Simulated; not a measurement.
Runs of the program on TiNbB2. It takes space group Amm2 (No. 38, orthorhombic). Conventional cell: a = 3.100 Å, b = 3.297 Å, c = 8.664 Å, α = 90.00°, β = 90.00°, γ = 90.00°. Nb (site symmetry mm2) has 7 B at 2.39 to 2.56 Å as nearest neighbours. Around Ti (site symmetry mm2) lie 7 B at 2.38 to 2.59 Å. B (site symmetry mm2) has 2 B at 1.84 Å as nearest neighbours. B (site symmetry mm2) has 2 B at 1.84 Å as nearest neighbours. The cell comes from a database or a generator and needn't be the stable form of this composition.

| task | level | U | cell | k mesh | cutoff (eV) | points for each segment of the path | hubbard projectors | double counting | gap on the mesh (eV) | pressure (GPa) | V0 of scaled cells (Å³/atom) | relaxed volume (Å³/atom) | B0 (GPa) | largest force (eV/Å) |
| --- | --- | --- | --- | --- | --- | --- | --- | --- | --- | --- | --- | --- | --- | --- |
| band structure | LDA | - | as given | 9 × 9 × 9 | 420 | 14 | - | - | none | -10.9 | - | - | - | 0.19 |
| relaxation of cell and atoms | PBEsol | - | relaxed | 9 × 9 × 9 | 420 | - | - | - | none | 0.0 | - | 10.80 | - | - |
| relaxation of cell and atoms | PBEsol+D3(BJ) | - | relaxed | 9 × 9 × 9 | 420 | - | - | - | none | 0.0 | - | 10.49 | - | - |
| phonons | PBEsol | - | as given | 8 × 8 × 8 | 420 | - | - | - | none | - | - | - | - | - |
| equation of state | LDA | - | as given | 9 × 9 × 9 | 420 | - | - | - | - | - | (a) | - | 264 | - |
| relaxation of cell and atoms | PBEsol+D3(BJ)+ATM | - | relaxed | 9 × 9 × 9 | 420 | - | - | - | none | 0.0 | - | 10.57 | - | - |
| projected density of states | PBEsol+U | Nb d U = 5 eV, Ti d U = 5 eV | as given | 9 × 9 × 9 | 420 | - | ortho-atomic (the default) | fll (the default) | none | (c) | - | - | - | 0.17 |
| projected density of states | PBEsol+U | Nb d U = 8 eV, Ti d U = 8 eV | as given | 9 × 9 × 9 | 420 | - | ortho-atomic (the default) | fll (the default) | none | (b) | - | - | - | 0.68 |
| equation of state | PBEsol | - | as given | 9 × 9 × 9 | 420 | - | - | - | - | - | 10.80 | - | 252 | - |
| relaxation of cell and atoms | PBEsol+D4 | - | relaxed | 9 × 9 × 9 | 420 | - | - | - | none | 0.0 | - | 10.66 | - | - |
| equation of state | r2SCAN | - | as given | 9 × 9 × 9 | 500 | - | - | - | - | - | 10.99 | - | 248 | - |
| projected density of states | PBEsol+U | Nb d U = 6 eV, Ti d U = 6 eV | as given | 9 × 9 × 9 | 420 | - | ortho-atomic (the default) | fll (the default) | none | -0.6 | - | - | - | 0.24 |

Alike in all rows: potentials or basis built-in PAW; no spin polarisation; smearing fermi-dirac 0.05 eV.

**Question.** Estimate the missing entries.

**Answer.** (a) 10.58; (b) 4.4; (c) -1.9.

Caveats: the PAW data sets come from PBE, with cores solved anew for the run's functional, which leaves a small shift of forces and pressure; the plane-wave basis is chosen anew once the cell has moved, so the energies of steps on either side of that aren't comparable (some runs); pairwise dispersion overbinds metals, which lowers pressure and volume (some runs); the cell was scaled at fixed shape and fractional positions, which overstates the stiffness of a crystal with free parameters, most of all of layers and chains (some runs); U without spin polarisation on a metal has little footing (some runs); the U is typed as a test and isn't derived for this compound (some runs); the density of states is complete only up to the lowest level of the last band computed (some runs).

A k mesh can miss the band edges, and the runs leave out spin-orbit coupling on Nb.

A gap of «none» marks a metal or a gap under the smearing width.

Not every run made on this cell is shown here.

Cost: 12 timed runs behind this needed 6.7 to 97 s of wall time each (median 39 s), on 1 to 2 threads of various AMD EPYC, Arm Neoverse and Intel Xeon processors. Among them: LDA band structure (4 atoms), 6.7 s on 2 threads; LDA equation of state (4 atoms), 21 s on 2 threads; PBEsol equation of state (4 atoms), 44 s on one thread; PBEsol+D3(BJ) cell relaxation (4 atoms), 44 s on 2 threads; PBEsol phonon run, 59 s on 2 threads; r2SCAN equation of state (4 atoms), 97 s on 2 threads. The times give a sense of scale, and aren't a controlled comparison. The hosts were shared, and the program was a development build.
